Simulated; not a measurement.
# Ba: single points about a listed cell

Aim: see how energy, forces, stress and gap of Ba answer to random distortions, further strains and shifts, distortions that keep the symmetry, other functionals. Nothing is relaxed unless a step says so.

Method: DFT PBE, scalar-relativistic, plane waves, PAW.

**1. The starting structure**

The structure is cubic, space group Fm-3m (No. 225). The conventional cell has a = 6.465 Å, b = 6.465 Å, c = 6.465 Å, α = 90.00°, β = 90.00°, γ = 90.00°.

Coordinates:

```xyz
1
Lattice="0.0000 3.2327 3.2327 3.2327 0.0000 3.2327 3.2327 3.2327 0.0000" Properties=species:S:1:pos:R:3 pbc="T T T"
Ba    0.0000    0.0000    0.0000
```

The structure comes from the Materials Project (structure only).

**2. A change within a subgroup**

The change: strain xx, yy, zz, yz, xz, xy = +5.5, -2.0, -5.0, +0.0, +0.0, +0.0 %.

The input, input.yaml:

```yaml
crystal:
  lattice:
    - [0.0, 3.1693370954, 3.071742939]
    - [3.4114637041, 0.0, 3.071742939]
    - [3.4114637041, 3.1693370954, 0.0]
  atoms:
    - { symbol: Ba, position: [0.0, 0.0, 0.0] }
basis:
  ecutwfc: 420
kpoints:
  mp_grid: { grid: [10, 10, 10] }
hamiltonian:
  xc: pbe
scf:
  occupations: { method: gaussian, width: 0.1 }
output:
  forces: true
  stress: true
  eigenvalues: true
```

Launch:

```console
$ dft run input.yaml --threads 1 --pin off --max-ram 1331MiB --backend cpu --events-out ev --progress --plain --runs-dir out
```

The log of the run, shortened:

```text
Warning: RAYON_NUM_THREADS=1 ignored (pool sized by the plan → 1); use --threads N
[...]
Pseudopotentials: kind: paw
Pseudopotential: Ba, paw, valence charge 10, recommended cutoff 420 eV (normal), Ba.paw
Functional definition: PBE
[...]
Crystal: 1 atoms, lattice volume = 66.424 Å³
Basis set: ecut = 420 eV, 1315 PW (Γ), exchange–correlation on 60×64×64 points (8 copies of the dense FFT grid, shifted against one another)
Bands: 9, of which v1, the nominal top of the filled ones, is band 5 counted from 1 (4 counted from 0)
Symmetry: 8 space group operations
Space group: Fmmm (ITA 69), of the structure as read, at distance tolerance 4.0e-5 Å
k-points: 171 of 1000
[...]
SCF iter   1: F=—  HF=-5949.520884 eV  |F-HF|=—  |Δ(HF+E_count)|=         —  Δρ=1.11e-3  dr2=1.17e-3  ethr=1.77e-3  ⟨swp⟩=7.6  Hψ=15245  notcnv=0
[...]
SCF iter   6: F=-5949.520918 eV  HF=-5949.520918 eV  |F-HF|=9.13e-10  |Δ(HF+E_count)|=   4.77e-8  Δρ=1.28e-6  dr2=1.65e-9  ethr=5.69e-10  ⟨swp⟩=3.3  Hψ=6596  notcnv=0
[...]
SCF converged after 6 iterations
Free energy (F): -5949.520918 eV
[...]
E sigma→0 (E₀):  -5949.517071 eV
Entropy (-TS):   -0.007694 eV (-7.694 meV/atom)
Fermi energy:    5.488619 eV
[...]
--- Forces (eV/Å), atoms counted from 1 ---
  atom   1  Ba     0.00000000    -0.00000000    -0.00000000
[...]
--- Stress (GPa, compression-positive) ---
       -0.502141      -0.000000      -0.000000
       -0.000000      -0.078123      -0.000000
       -0.000000      -0.000000      -0.181389
  P = ⅓ Tr σ = -0.2539 GPa (-2.539 kbar)
--- Band table (eV; the first three rows and the last of 171) ---
  k-point 0: bands = ["-23.5042", "-8.4932", "-8.4815", "-8.4797", "2.7328", "6.9079", "7.3256", "7.4682", "8.2059"]
[...]
```

Wall time 21 s (1 thread of an x86-64 CPU, shared host); peak memory 0.42 GiB.

**3. A distortion that keeps the symmetry**

Against the listed cell: strain xx, yy, zz, yz, xz, xy = -3.0, -3.0, -3.0, +0.0, +0.0, +0.0 %.

The input, input.yaml:

```yaml
crystal:
  lattice:
    - [0.0, 3.1355880728, 3.1355880728]
    - [3.1355880728, 0.0, 3.1355880728]
    - [3.1355880728, 3.1355880728, 0.0]
  atoms:
    - { symbol: Ba, position: [0.0, 0.0, 0.0] }
basis:
  ecutwfc: 420
kpoints:
  mp_grid: { grid: [12, 12, 12] }
hamiltonian:
  xc: pbe
scf:
  occupations: { method: gaussian, width: 0.1 }
output:
  forces: true
  stress: true
  eigenvalues: true
```

Launch:

```console
$ dft run input.yaml --threads 1 --pin off --max-ram 1331MiB --backend cpu --events-out ev --progress --plain --runs-dir out
```

The log of the run, shortened:

```text
Warning: RAYON_NUM_THREADS=1 ignored (pool sized by the plan → 1); use --threads N
[...]
[... 3 set-up lines as earlier in the session ...]
[...]
Crystal: 1 atoms, lattice volume = 61.658 Å³
Basis set: ecut = 420 eV, 1243 PW (Γ), exchange–correlation on 60×60×60 points (8 copies of the dense FFT grid, shifted against one another)
Bands: 9, of which v1, the nominal top of the filled ones, is band 5 counted from 1 (4 counted from 0)
Symmetry: 48 space group operations
Space group: Fm-3m (ITA 225), of the structure as read, at distance tolerance 4.0e-5 Å
k-points: 72 of 1728
[...]
SCF iter   1: F=—  HF=-5949.524888 eV  |F-HF|=—  |Δ(HF+E_count)|=         —  Δρ=1.10e-3  dr2=1.10e-3  ethr=1.77e-3  ⟨swp⟩=7.2  Hψ=6259  notcnv=0
[...]
SCF iter   6: F=-5949.524955 eV  HF=-5949.524955 eV  |F-HF|=6.77e-10  |Δ(HF+E_count)|=   3.50e-8  Δρ=1.22e-6  dr2=1.35e-9  ethr=3.93e-10  ⟨swp⟩=3.2  Hψ=2675  notcnv=0
[...]
SCF converged after 6 iterations
Free energy (F): -5949.524955 eV
[...]
E sigma→0 (E₀):  -5949.521124 eV
Entropy (-TS):   -0.007662 eV (-7.662 meV/atom)
Fermi energy:    6.047525 eV
[...]
--- Forces (eV/Å), atoms counted from 1 ---
  atom   1  Ba    -0.00000000    -0.00000000     0.00000000
[...]
--- Stress (GPa, compression-positive) ---
        0.335791       0.000000      -0.000000
        0.000000       0.335791      -0.000000
       -0.000000      -0.000000       0.335791
  P = ⅓ Tr σ = 0.3358 GPa (3.358 kbar)
--- Band table (eV; the first three rows and the last of 72) ---
  k-point 0: bands = ["-22.8125", "-7.7568", "-7.7568", "-7.7568", "3.2444", "7.8340", "7.8340", "7.8340", "9.4390"]
[...]
```

It took 7.3 s on 1 thread of an x86-64 CPU, shared host; peak memory 0.36 GiB.

**4. Changed: xc_grid 3, mixing.algorithm msr1, mixing.beta 0.5**

input.yaml, as its differences from that of step 3:

```diff
@@ -9,2 +9,3 @@
   ecutwfc: 420
+  xc_grid: 3
 kpoints:
@@ -15,5 +16,6 @@
   occupations: { method: gaussian, width: 0.1 }
+  mixing: { algorithm: msr1, beta: 0.5 }
 output:
   forces: true
+  eigenvalues: true
   stress: true
-  eigenvalues: true
```

Launch:

```console
$ dft run input.yaml --threads 1 --pin off --max-ram 1331MiB --backend cpu --events-out ev --progress --plain --runs-dir out
```

The log of the run, shortened:

```text
Warning: RAYON_NUM_THREADS=1 ignored (pool sized by the plan → 1); use --threads N
[...]
[... 3 set-up lines as earlier in the session ...]
[...]
Crystal: 1 atoms, lattice volume = 61.658 Å³
Basis set: ecut = 420 eV, 1243 PW (Γ), exchange–correlation on 90×90×90 points (27 copies of the dense FFT grid, shifted against one another)
Bands: 9, of which v1, the nominal top of the filled ones, is band 5 counted from 1 (4 counted from 0)
[... 2 set-up lines as earlier in the session ...]
k-points: 72 of 1728
[...]
SCF iter   1: F=—  HF=-5949.524888 eV  |F-HF|=—  |Δ(HF+E_count)|=         —  Δρ=1.10e-3  dr2=1.10e-3  ethr=1.77e-3  ⟨swp⟩=7.2  Hψ=6259  notcnv=0
[...]
SCF iter   6: F=-5949.524955 eV  HF=-5949.524955 eV  |F-HF|=6.77e-10  |Δ(HF+E_count)|=   3.50e-8  Δρ=1.22e-6  dr2=1.35e-9  ethr=3.93e-10  ⟨swp⟩=3.2  Hψ=2675  notcnv=0
[...]
SCF converged after 6 iterations
Free energy (F): -5949.524955 eV
[...]
E sigma→0 (E₀):  -5949.521124 eV
Entropy (-TS):   -0.007662 eV (-7.662 meV/atom)
Fermi energy:    6.047525 eV
[...]
--- Forces (eV/Å), atoms counted from 1 ---
  atom   1  Ba     0.00000000    -0.00000000     0.00000000
[...]
--- Stress (GPa, compression-positive) ---
        0.335791       0.000000      -0.000000
        0.000000       0.335791       0.000000
        0.000000      -0.000000       0.335791
  P = ⅓ Tr σ = 0.3358 GPa (3.358 kbar)
--- Band table (eV; the first three rows and the last of 72) ---
  k-point 0: bands = ["-22.8125", "-7.7568", "-7.7568", "-7.7568", "3.2444", "7.8340", "7.8340", "7.8340", "9.4390"]
[...]
```

Run time: 7.7 s. Hardware: 1 thread of an x86-64 CPU, shared host; peak memory 0.38 GiB.

```
    run     ending  energy change  pressure (GPa)  gap (eV)  force (eV/Å)  cycles   time
 step 3  converged              0             0.3      0.00          0.00       6  7.3 s
variant  converged   0.0 meV/atom             0.3      0.00          0.00       6  7.7 s
```

Changing the numerical grids and mixing hardly moves the energy: 0.0 meV/atom.

**5. A distortion that keeps the symmetry**

What differs from the listed cell: strain xx, yy, zz, yz, xz, xy = +1.9, +1.9, +1.9, +0.0, +0.0, +0.0 %.

input.yaml, as its differences from that of step 3:

```diff
@@ -2,5 +2,5 @@
   lattice:
-    - [0.0, 3.1355880728, 3.1355880728]
-    - [3.1355880728, 0.0, 3.1355880728]
-    - [3.1355880728, 3.1355880728, 0.0]
+    - [0.0, 3.2941179645, 3.2941179645]
+    - [3.2941179645, 0.0, 3.2941179645]
+    - [3.2941179645, 3.2941179645, 0.0]
   atoms:
```

Launch:

```console
$ dft run input.yaml --threads 1 --pin off --max-ram 1331MiB --backend cpu --events-out ev --progress --plain --runs-dir out
```

The log of the run, shortened:

```text
Warning: RAYON_NUM_THREADS=1 ignored (pool sized by the plan → 1); use --threads N
[...]
[... 3 set-up lines as earlier in the session ...]
[...]
Crystal: 1 atoms, lattice volume = 71.490 Å³
Basis set: ecut = 420 eV, 1411 PW (Γ), exchange–correlation on 64×64×64 points (8 copies of the dense FFT grid, shifted against one another)
Bands: 9, of which v1, the nominal top of the filled ones, is band 5 counted from 1 (4 counted from 0)
[... 1 set-up line as earlier in the session ...]
Space group: Fm-3m (ITA 225), of the structure as read, at distance tolerance 4.2e-5 Å
k-points: 72 of 1728
[...]
SCF iter   1: F=—  HF=-5949.507638 eV  |F-HF|=—  |Δ(HF+E_count)|=         —  Δρ=1.03e-3  dr2=9.83e-4  ethr=1.77e-3  ⟨swp⟩=7.5  Hψ=6317  notcnv=0
[...]
SCF iter   6: F=-5949.507705 eV  HF=-5949.507705 eV  |F-HF|=7.20e-10  |Δ(HF+E_count)|=   8.07e-8  Δρ=2.20e-6  dr2=4.12e-9  ethr=8.98e-10  ⟨swp⟩=3.6  Hψ=3081  notcnv=0
[...]
SCF converged after 6 iterations
Free energy (F): -5949.507705 eV
[...]
E sigma→0 (E₀):  -5949.503055 eV
Entropy (-TS):   -0.009302 eV (-9.302 meV/atom)
Fermi energy:    5.017043 eV
[...]
--- Forces (eV/Å), atoms counted from 1 ---
  atom   1  Ba     0.00000000     0.00000000     0.00000000
[...]
--- Stress (GPa, compression-positive) ---
       -0.781516      -0.000000      -0.000000
       -0.000000      -0.781516       0.000000
       -0.000000      -0.000000      -0.781516
  P = ⅓ Tr σ = -0.7815 GPa (-7.815 kbar)
--- Band table (eV; the first three rows and the last of 72) ---
  k-point 0: bands = ["-24.1403", "-9.1509", "-9.1509", "-9.1509", "2.2717", "6.6202", "6.6202", "6.6202", "7.9668"]
[...]
```

It took 9.4 s on 1 thread of an x86-64 CPU, shared host; peak memory 0.37 GiB.

**6. Another functional, on a distorted cell: LDA**

Against the listed cell: strain xx, yy, zz, yz, xz, xy = +1.6, +1.6, +1.6, +0.0, +0.0, +0.0 %.

The input, input.yaml:

```yaml
crystal:
  lattice:
    - [0.0, 3.2844846228, 3.2844846228]
    - [3.2844846228, 0.0, 3.2844846228]
    - [3.2844846228, 3.2844846228, 0.0]
  atoms:
    - { symbol: Ba, position: [0.0, 0.0, 0.0] }
basis:
  ecutwfc: 420
kpoints:
  mp_grid: { grid: [12, 12, 12] }
hamiltonian:
  xc: lda
scf:
  occupations: { method: gaussian, width: 0.1 }
output:
  forces: true
  stress: true
  eigenvalues: true
```

Launch:

```console
$ dft run input.yaml --threads 1 --pin off --max-ram 1331MiB --backend cpu --events-out ev --progress --plain --runs-dir out
```

The log of the run, shortened:

```text
Warning: RAYON_NUM_THREADS=1 ignored (pool sized by the plan → 1); use --threads N
[...]
[... 2 set-up lines as earlier in the session ...]
Functional definition: SPW92
[...]
Crystal: 1 atoms, lattice volume = 70.865 Å³
Basis set: ecut = 420 eV, 1411 PW (Γ)
Bands: 9, of which v1, the nominal top of the filled ones, is band 5 counted from 1 (4 counted from 0)
[... 1 set-up line as earlier in the session ...]
Space group: Fm-3m (ITA 225), of the structure as read, at distance tolerance 4.1e-5 Å
k-points: 72 of 1728
[...]
SCF iter   1: F=—  HF=-5779.458310 eV  |F-HF|=—  |Δ(HF+E_count)|=         —  Δρ=2.99e-3  dr2=3.24e-3  ethr=1.77e-3  ⟨swp⟩=7.6  Hψ=6341  notcnv=0
[...]
SCF iter   6: F=-5779.457637 eV  HF=-5779.457637 eV  |F-HF|=1.91e-11  |Δ(HF+E_count)|=   9.48e-8  Δρ=2.76e-6  dr2=9.57e-9  ethr=1.00e-9  ⟨swp⟩=5.9  Hψ=3631  notcnv=0
[...]
SCF converged after 6 iterations
Free energy (F): -5779.457637 eV
[...]
E sigma→0 (E₀):  -5779.453115 eV
Entropy (-TS):   -0.009044 eV (-9.044 meV/atom)
Fermi energy:    4.841770 eV
[...]
--- Forces (eV/Å), atoms counted from 1 ---
  atom   1  Ba    -0.00000000    -0.00000000     0.00000000
[...]
--- Stress (GPa, compression-positive) ---
       -1.809922       0.000000      -0.000000
        0.000000      -1.809922      -0.000000
       -0.000000      -0.000000      -1.809922
  P = ⅓ Tr σ = -1.8099 GPa (-18.099 kbar)
--- Band table (eV; the first three rows and the last of 72) ---
  k-point 0: bands = ["-24.3329", "-9.2723", "-9.2723", "-9.2723", "2.0834", "6.4113", "6.4113", "6.4113", "7.7681"]
[...]
```

Run time: 10 s. Hardware: 1 thread of an x86-64 CPU, shared host; peak memory 0.35 GiB.

**7. Changing settings: occupations.method methfessel_paxton, occupations.width 0.3**

input.yaml, as its differences from that of step 6:

```diff
@@ -14,6 +14,6 @@
 scf:
-  occupations: { method: gaussian, width: 0.1 }
+  occupations: { method: methfessel_paxton, width: 0.3 }
 output:
   forces: true
+  eigenvalues: true
   stress: true
-  eigenvalues: true
```

Launch:

```console
$ dft run input.yaml --threads 1 --pin off --max-ram 1331MiB --backend cpu --events-out ev --progress --plain --runs-dir out
```

The log of the run, shortened:

```text
Warning: RAYON_NUM_THREADS=1 ignored (pool sized by the plan → 1); use --threads N
[...]
[... 3 set-up lines as earlier in the session ...]
[...]
Crystal: 1 atoms, lattice volume = 70.865 Å³
Basis set: ecut = 420 eV, 1411 PW (Γ)
Bands: 9, of which v1, the nominal top of the filled ones, is band 5 counted from 1 (4 counted from 0)
[... 2 set-up lines as earlier in the session ...]
k-points: 72 of 1728
[...]
SCF iter   1: F=—  HF=-5779.452729 eV  |F-HF|=—  |Δ(HF+E_count)|=         —  Δρ=2.99e-3  dr2=3.30e-3  ethr=1.77e-3  ⟨swp⟩=7.0  Hψ=5812  notcnv=0
[...]
SCF iter   6: F=-5779.451951 eV  HF=-5779.451951 eV  |F-HF|=1.59e-9  |Δ(HF+E_count)|=   8.80e-8  S|Δr|=    0.00e0  Δρ=2.95e-6  dr2=8.23e-9  ethr=1.00e-9  ⟨swp⟩=6.3  Hψ=3986  notcnv=0
[...]
SCF converged after 6 iterations
Stability not checked: this state was not tested for a lower state beside it, because cold or Methfessel-Paxton smearing, or corrected tetrahedra, fill the levels in a way that the test cannot read (fill_not_monotonic; see scf.lower_state_search)
Free energy (F): -5779.451951 eV
[...]
E sigma→0 (E₀):  -5779.452975 eV
Entropy (-TS):   0.004096 eV (4.096 meV/atom)
Fermi energy:    4.830595 eV
[...]
--- Forces (eV/Å), atoms counted from 1 ---
  atom   1  Ba     0.00000000     0.00000000     0.00000000
[...]
--- Stress (GPa, compression-positive) ---
       -1.816987      -0.000000      -0.000000
        0.000000      -1.816987      -0.000000
        0.000000       0.000000      -1.816987
  P = ⅓ Tr σ = -1.8170 GPa (-18.170 kbar)
--- Band table (eV; the first three rows and the last of 72) ---
  k-point 0: bands = ["-24.3330", "-9.2723", "-9.2723", "-9.2723", "2.0833", "6.4115", "6.4115", "6.4115", "7.7681"]
[...]
```

Wall time 7.2 s (1 thread of an x86-64 CPU, shared host); peak memory 0.35 GiB.

```
    run     ending        energy change  pressure (GPa)  gap (eV)  force (eV/Å)  cycles   time
 step 6  converged                    0            -1.8      0.00          0.00       6   10 s
variant  converged  +0.1 meV/atom (σ→0)            -1.8      0.00          0.00       6  7.2 s
```

Changing the smearing hardly moves the energy: +0.1 meV/atom.

**8. A random distortion, cell strained**

What differs from the listed cell: strain xx, yy, zz, yz, xz, xy = -3.2, -5.2, -3.4, -1.3, +0.3, +3.0 %.

The input, input.yaml:

```yaml
crystal:
  lattice:
    - [0.1054172057, 3.0222508378, 3.081440934]
    - [3.1388207378, 0.0551492649, 3.1317088748]
    - [3.2273634322, 3.161061473, -0.0333934295]
  atoms:
    - { symbol: Ba, position: [0.0, 0.0, 0.0] }
basis:
  ecutwfc: 420
kpoints:
  mp_grid: { grid: [10, 10, 10] }
hamiltonian:
  xc: pbe
scf:
  occupations: { method: gaussian, width: 0.1 }
output:
  forces: true
  stress: true
  eigenvalues: true
```

Launch:

```console
$ dft run input.yaml --threads 1 --pin off --max-ram 1331MiB --backend cpu --events-out ev --progress --plain --runs-dir out
```

The log of the run, shortened:

```text
Warning: RAYON_NUM_THREADS=1 ignored (pool sized by the plan → 1); use --threads N
[...]
[... 3 set-up lines as earlier in the session ...]
[...]
Crystal: 1 atoms, lattice volume = 59.845 Å³
Basis set: ecut = 420 eV, 1183 PW (Γ), exchange–correlation on 60×60×64 points (8 copies of the dense FFT grid, shifted against one another)
Bands: 9, of which v1, the nominal top of the filled ones, is band 5 counted from 1 (4 counted from 0)
Symmetry: 2 space group operations
Space group: P-1 (ITA 2), of the structure as read, at distance tolerance 3.9e-5 Å
k-points: 504 of 1000
[...]
SCF iter   1: F=—  HF=-5949.508172 eV  |F-HF|=—  |Δ(HF+E_count)|=         —  Δρ=1.21e-3  dr2=1.28e-3  ethr=1.77e-3  ⟨swp⟩=7.4  Hψ=44675  notcnv=0
[...]
SCF iter   6: F=-5949.508318 eV  HF=-5949.508318 eV  |F-HF|=1.90e-9  |Δ(HF+E_count)|=   3.79e-8  Δρ=1.73e-6  dr2=1.74e-9  ethr=6.10e-10  ⟨swp⟩=3.3  Hψ=19480  notcnv=0
[...]
SCF converged after 6 iterations
Free energy (F): -5949.508318 eV
[...]
E sigma→0 (E₀):  -5949.503731 eV
Entropy (-TS):   -0.009173 eV (-9.173 meV/atom)
Fermi energy:    6.253838 eV
[...]
--- Forces (eV/Å), atoms counted from 1 ---
  atom   1  Ba     0.00000000     0.00000000     0.00000000
[...]
--- Stress (GPa, compression-positive) ---
        0.626628      -0.649729      -0.020571
       -0.649729       0.660101       0.266339
       -0.020571       0.266339       0.549231
  P = ⅓ Tr σ = 0.6120 GPa (6.120 kbar)
--- Band table (eV; the first three rows and the last of 504) ---
  k-point 0: bands = ["-22.5388", "-7.4835", "-7.4641", "-7.4360", "3.4674", "7.8202", "7.9966", "8.4376", "9.6901"]
[...]
```

Run time: 44 s. Hardware: 1 thread of an x86-64 CPU, shared host; peak memory 0.57 GiB.

**9. All points side by side**

| step | case | energy (meV/atom) | pressure (GPa) | largest force (eV/Å) | gap on the mesh (eV) |
| --- | --- | --- | --- | --- | --- |
| 2 | a change within a subgroup | +0.0 | -0.3 | 0.00 | 0.00 |
| 3 | a distortion that keeps the symmetry | -4.1* | 0.3 | 0.00 | 0.00 |
| 5 | a distortion that keeps the symmetry | +14.0* | -0.8 | 0.00 | 0.00 |
| 6 | another functional, on a distorted cell: LDA | n/a | -1.8 | 0.00 | 0.00 |
| 8 | a random distortion, cell strained | +13.3 | 0.6 | 0.00 | 0.00 |

Energies are counted from step 2, with the smearing taken to zero; a star marks another k mesh, which can shift energies by itself, so starred rows don't rank against the others. Other atoms or functionals have another zero of energy (n/a). A gap of 0.00 means none on the mesh at this level.

What this shows: With one atom in the cell, moving it shifts the whole crystal, so no force arises from that. The distorted cells of the listed formula and level show no gap on the mesh.
